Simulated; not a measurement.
# Cd2SeS: energy over volume and cell shape, part 2 of 2

A grid of calculations on Cd2SeS (P3m1, No. 156; 4 atoms in the cell), to see where the energy is lowest and how it rises around there.

DFT PBE, scalar-relativistic, plane waves, PAW. The steps go on from the part before.

### Step 12. Point (27.85 Å³, 1.548)

Input file input.yaml:

```yaml
crystal:
  lattice:
    - [4.3638958182, 0.0, 0.0]
    - [-2.1819479091, 3.7792446381, 0.0]
    - [0.0, 0.0, 6.7535651683]
  atoms:
    - { symbol: Cd, position: [0.0, 0.0, 0.4891501312] }
    - { symbol: Cd, position: [0.3333333333, 0.6666666667, 0.0104637576] }
    - { symbol: Se, position: [0.3333333333, 0.6666666667, 0.6263678731] }
    - { symbol: S, position: [0.0, 0.0, 0.122017238] }
basis:
  ecutwfc: 420
kpoints:
  mp_grid: { grid: [9, 9, 4] }
hamiltonian:
  xc: pbe
  pseudopotentials: { kind: paw }
scf:
  occupations: { method: gaussian, width: 0.05 }
output:
  forces: true
  stress: true
  eigenvalues: true
  write_density: true
  write_potential: true
  elf: true
  volumetric_format: npy
```

Command:

```bash
$ dft run input.yaml --threads 1 --pin off --max-ram 2048MiB --backend cpu --events-out ev --progress --plain --runs-dir out
```

Log:

```text
[... 35 lines left out ...]
SCF 1 converged in 7 iterations: F = -22882.536058 eV  dr2 = 2.42e-8
SCF converged after 7 iterations
Free energy (F): -22882.536058 eV
Harris-Foulkes:  -22882.536058 eV  (|F-HF|=2.59e-8)
Internal energy: -22882.536058 eV  (E = F + TS)
E sigma→0 (E₀):  -22882.536058 eV
Fermi energy:    6.932166 eV
--- Per-component energies (eV) ---
  E_band       = -1433.487358
  E_kinetic    = 1233.801917
  E_local      = -10785.807153  (includes V_loc(G=0)·N_el)
  E_nonlocal   = -499.977642
  E_hartree    = 5056.666421
  E_xc         = -553.977032
  E_vxc        = -627.717992  (∫ρ·V_xc dr)
  E_paw        = -10678.763416  (= ΣΔE_a)
  E_vpaw       = -867.130560  (= ΣTr[D̂ρ^β])
  E_aug_tail   = -0.000576  (compensation charges beyond the density's cutoff)
  E_ewald      = -6654.478577
  E_smearing   = -0.000000  (= −TS)
  E_closure    = 0.000000  (closes the sum)
  Σ components = -22882.536058   (vs F -22882.536058, Δ=0.00e0)
--- Forces (eV/Å), atoms counted from 1 ---
  atom   1  Cd     0.00000000    -0.00000000     0.41899494
  atom   2  Cd     0.00000000     0.00000000     0.35966219
  atom   3  Se    -0.00000000     0.00000000    -0.38308275
  atom   4  S     -0.00000000    -0.00000000    -0.39559981
  max |Σ_I F_I| component: 2.54e-5 eV/Å
--- Stress (GPa, compression-positive) ---
       -1.325501       0.000000      -0.000000
        0.000000      -1.325501       0.000000
       -0.000000       0.000000       3.475235
  P = ⅓ Tr σ = 0.2747 GPa (2.747 kbar)
--- Band table (eV; the first three rows and the last of 43) ---
  k-point 0: bands = ["-94.9364", "-94.8375", "-56.0175", "-56.0020", "-56.0020", "-55.9118", "-55.9118", "-55.8989", "-39.8686", "-39.8633", "-39.8633", "-39.8554", "-39.8554", "-5.7022", "-5.2905", "-1.1916", "-1.1506", "-1.1506", "-1.0202", "-1.0202", "-0.8612", "-0.8612", "-0.7442", "-0.7442", "-0.4560", "2.3920", "5.5781", "5.5781", "6.4863", "6.5491", "6.5491", "7.3130", "8.7497", "12.4687", "12.4687", "13.4898", "13.6727", "13.6727"]
  k-point 1: bands = ["-94.9364", "-94.8375", "-56.0175", "-56.0020", "-56.0020", "-55.9118", "-55.9118", "-55.8989", "-39.8686", "-39.8633", "-39.8633", "-39.8554", "-39.8554", "-5.6425", "-5.3444", "-1.1536", "-1.1469", "-1.1469", "-1.0336", "-1.0336", "-0.8492", "-0.8492", "-0.7476", "-0.7476", "-0.6758", "2.9314", "5.4409", "5.6642", "5.6642", "6.4479", "6.4479", "8.2679", "8.8905", "12.5370", "12.5370", "12.7812", "13.3553", "13.3553"]
  k-point 2: bands = ["-94.9364", "-94.8375", "-56.0175", "-56.0020", "-56.0020", "-55.9118", "-55.9118", "-55.8989", "-39.8686", "-39.8633", "-39.8633", "-39.8554", "-39.8554", "-5.5323", "-5.4489", "-1.1420", "-1.1420", "-1.0477", "-1.0477", "-1.0337", "-0.9489", "-0.8363", "-0.8363", "-0.7524", "-0.7524", "4.0214", "4.1917", "5.7807", "5.7807", "6.3164", "6.3164", "8.8359", "9.1141", "12.3660", "12.7702", "12.7702", "12.8726", "12.9090"]
  k-point 42: bands = ["-94.9364", "-94.8375", "-56.0175", "-56.0021", "-56.0021", "-55.9120", "-55.9120", "-55.8989", "-39.8686", "-39.8634", "-39.8633", "-39.8554", "-39.8553", "-5.2867", "-5.2289", "-1.0774", "-1.0325", "-1.0217", "-0.9402", "-0.8681", "-0.8559", "-0.8053", "-0.7726", "-0.3935", "-0.3880", "2.6003", "2.7372", "4.1600", "4.4743", "5.4804", "5.7099", "10.6289", "10.6587", "12.1175", "12.2993", "12.7834", "12.9492", "15.0863"]
```

Wall time 41 s (1 thread of Arm Neoverse N1, shared host); peak memory 0.41 GiB.

Density in a lattice plane of the grid's cell (edges 4.36 and 6.75 Å, at 0.667 of the third edge), which holds Cd and Se.

Values in e/Å³, 12 rows by 8 columns:
```
 0.07  0.35  2.91  4.29  0.71  0.11  0.04  0.04
 0.04  0.14  0.35  0.41  0.20  0.06  0.02  0.02
 0.07  0.28  0.77  0.96  0.42  0.11  0.03  0.03
 0.14  0.62  8.42 16.64  1.11  0.23  0.07  0.05
 0.18  0.66  7.96 15.58  1.13  0.28  0.12  0.11
 0.15  0.30  0.63  0.72  0.40  0.18  0.16  0.17
 0.08  0.09  0.13  0.14  0.10  0.08  0.10  0.12
 0.05  0.03  0.03  0.03  0.03  0.04  0.06  0.06
 0.06  0.04  0.05  0.05  0.04  0.05  0.08  0.09
 0.13  0.13  0.34  0.43  0.17  0.12  0.16  0.18
 0.18  0.53  5.45  8.10  1.16  0.20  0.19  0.20
 0.14  1.06 14.52 21.57  2.86  0.21  0.11  0.11
```
Columns run along the first of these edges and rows up along the second, over one cell in 8 and 12 even steps from the bottom left corner. Atoms in the plane (fractional): Cd at (0.33, 0.01), Se at (0.33, 0.63).

ELF in the same plane.

Values, 12 rows by 8 columns:
```
0.11 0.20 0.41 0.45 0.26 0.13 0.09 0.10
0.09 0.24 0.27 0.27 0.27 0.14 0.03 0.02
0.30 0.68 0.79 0.80 0.74 0.46 0.08 0.04
0.49 0.77 0.52 0.35 0.77 0.65 0.17 0.10
0.41 0.79 0.54 0.36 0.80 0.61 0.16 0.14
0.21 0.68 0.77 0.77 0.75 0.35 0.15 0.16
0.13 0.27 0.49 0.52 0.36 0.14 0.15 0.16
0.08 0.04 0.05 0.05 0.04 0.06 0.11 0.13
0.23 0.08 0.07 0.07 0.06 0.15 0.34 0.37
0.41 0.14 0.20 0.23 0.14 0.27 0.58 0.61
0.34 0.20 0.50 0.56 0.30 0.19 0.59 0.64
0.18 0.29 0.70 0.84 0.42 0.15 0.35 0.43
```
Columns run along the first of these edges and rows up along the second, over one cell in 8 and 12 even steps from the bottom left corner. Atoms in the plane (fractional): Cd at (0.33, 0.01), Se at (0.33, 0.63).

Both are smooth fields of the valence electrons: close to the nuclei they are not physical.

Outside the cores ELF peaks at 0.89 in the shell around S, 0.8 Å from S; 0.82 in the shell around Se, 0.8 Å from Se.

On the map this point reads 14 meV/atom.

### Step 13. Point (30.82 Å³, 1.722)

Changes to input.yaml since step 12:

```diff
@@ -2,5 +2,5 @@
   lattice:
-    - [4.3638958182, 0.0, 0.0]
-    - [-2.1819479091, 3.7792446381, 0.0]
-    - [0.0, 0.0, 6.7535651683]
+    - [4.3558610087, 0.0, 0.0]
+    - [-2.1779305044, 3.7722862889, 0.0]
+    - [0.0, 0.0, 7.5016638293]
   atoms:
@@ -23,5 +23 @@
   eigenvalues: true
-  write_density: true
-  write_potential: true
-  elf: true
-  volumetric_format: npy
```

Command:

```bash
$ dft run input.yaml --threads 1 --pin off --max-ram 2048MiB --backend cpu --events-out ev --progress --plain --runs-dir out
```

Log, cut to the lines that bear on the results:

```text
[...]
SCF converged after 7 iterations
Free energy (F): -22882.397695 eV
[...]
E sigma→0 (E₀):  -22882.397695 eV
Fermi energy:    5.610583 eV
[...]
--- Forces (eV/Å), atoms counted from 1 ---
  atom   1  Cd     0.00000000    -0.00000000    -0.07072666
  atom   2  Cd    -0.00000000     0.00000000    -0.09319281
  atom   3  Se     0.00000000     0.00000000     0.02540917
  atom   4  S     -0.00000000    -0.00000000     0.13851628
[...]
--- Stress (GPa, compression-positive) ---
       -2.868519      -0.000000      -0.000000
       -0.000000      -2.868519      -0.000000
       -0.000000      -0.000000      -5.462181
  P = ⅓ Tr σ = -3.7331 GPa (-37.331 kbar)
--- Band table (eV; the first three rows and the last of 43) ---
[...]
```

It took 33 s on 1 thread of Arm Neoverse N1, shared host; peak memory 0.42 GiB.

Energy on the map's scale: 49 meV/atom.

### Step 14. The map

49 points were computed. Energies in meV/atom, from the relaxed crystal:

```csv
"c/a of the conventional cell ↓, volume per atom (Å³) →",23.39,24.88,26.36,27.85,29.33,30.82,32.30
1.769,195,98,46,28,35,60,99
1.722,171,77,28,13,22,49,90
1.677,155,64,17,3,14,42,84
1.633,150,60,13,0,11,40,82
1.589,156,65,18,4,14,42,84
1.548,174,80,31,14,23,50,90
1.507,205,106,53,33,39,63,102
```

The pressure (GPa) at each point:

```tsv
c/a of the conventional cell ↓, volume per atom (Å³) →	23.39	24.88	26.36	27.85	29.33	30.82	32.30
1.769	13.5	7.8	3.6	0.5	−1.8	−3.5	−4.8
1.722	13.0	7.4	3.3	0.2	−2.0	−3.7	−5.0
1.677	12.8	7.2	3.1	0.1	−2.2	−3.9	−5.1
1.633	12.7	7.1	3.0	0.0	−2.2	−3.9	−5.1
1.589	12.8	7.2	3.1	0.1	−2.2	−3.8	−5.1
1.548	13.1	7.5	3.4	0.3	−2.0	−3.7	−4.9
1.507	13.7	8.0	3.7	0.6	−1.7	−3.4	−4.7
```

### Step 15. Outcome

The summary covers parts 1 to 2. Changes of volume or cell count from the first structure of part 1.

| quantity | value |
| --- | --- |
| relaxed cell | a = 4.287 Å, b = 4.287 Å, c = 6.999 Å, α = 90.00°, β = 90.00°, γ = 120.00° |
| space group (0.01 Å) | P3m1 (No. 156) |
| volume | 27.85 Å³/atom |
| formation energy (elements from runs with the same settings, not shown) | -0.64 eV/atom |
| lowest point | (27.85 Å³, 1.633), 0 meV/atom |
| highest computed point | (23.39 Å³, 1.507), 205 meV/atom above the lowest |
| pressure (GPa) | −5.1 at (32.30 Å³, 1.633) to 13.7 at (23.39 Å³, 1.507); 0.0 at the lowest point |
| time for all points | 25 min on 1 thread, shared host |

The relaxed volume is 0.6 % smaller than at the start. The lowest computed point is at (27.85 Å³, 1.633), which is the relaxed crystal itself. No other kind of well shows on this grid. The highest computed point, (23.39 Å³, 1.507), lies 205 meV/atom above the lowest. Round the minimum the two coordinates are nearly uncoupled. With the other coordinates free, the energies away from the reference would be the same or lower.
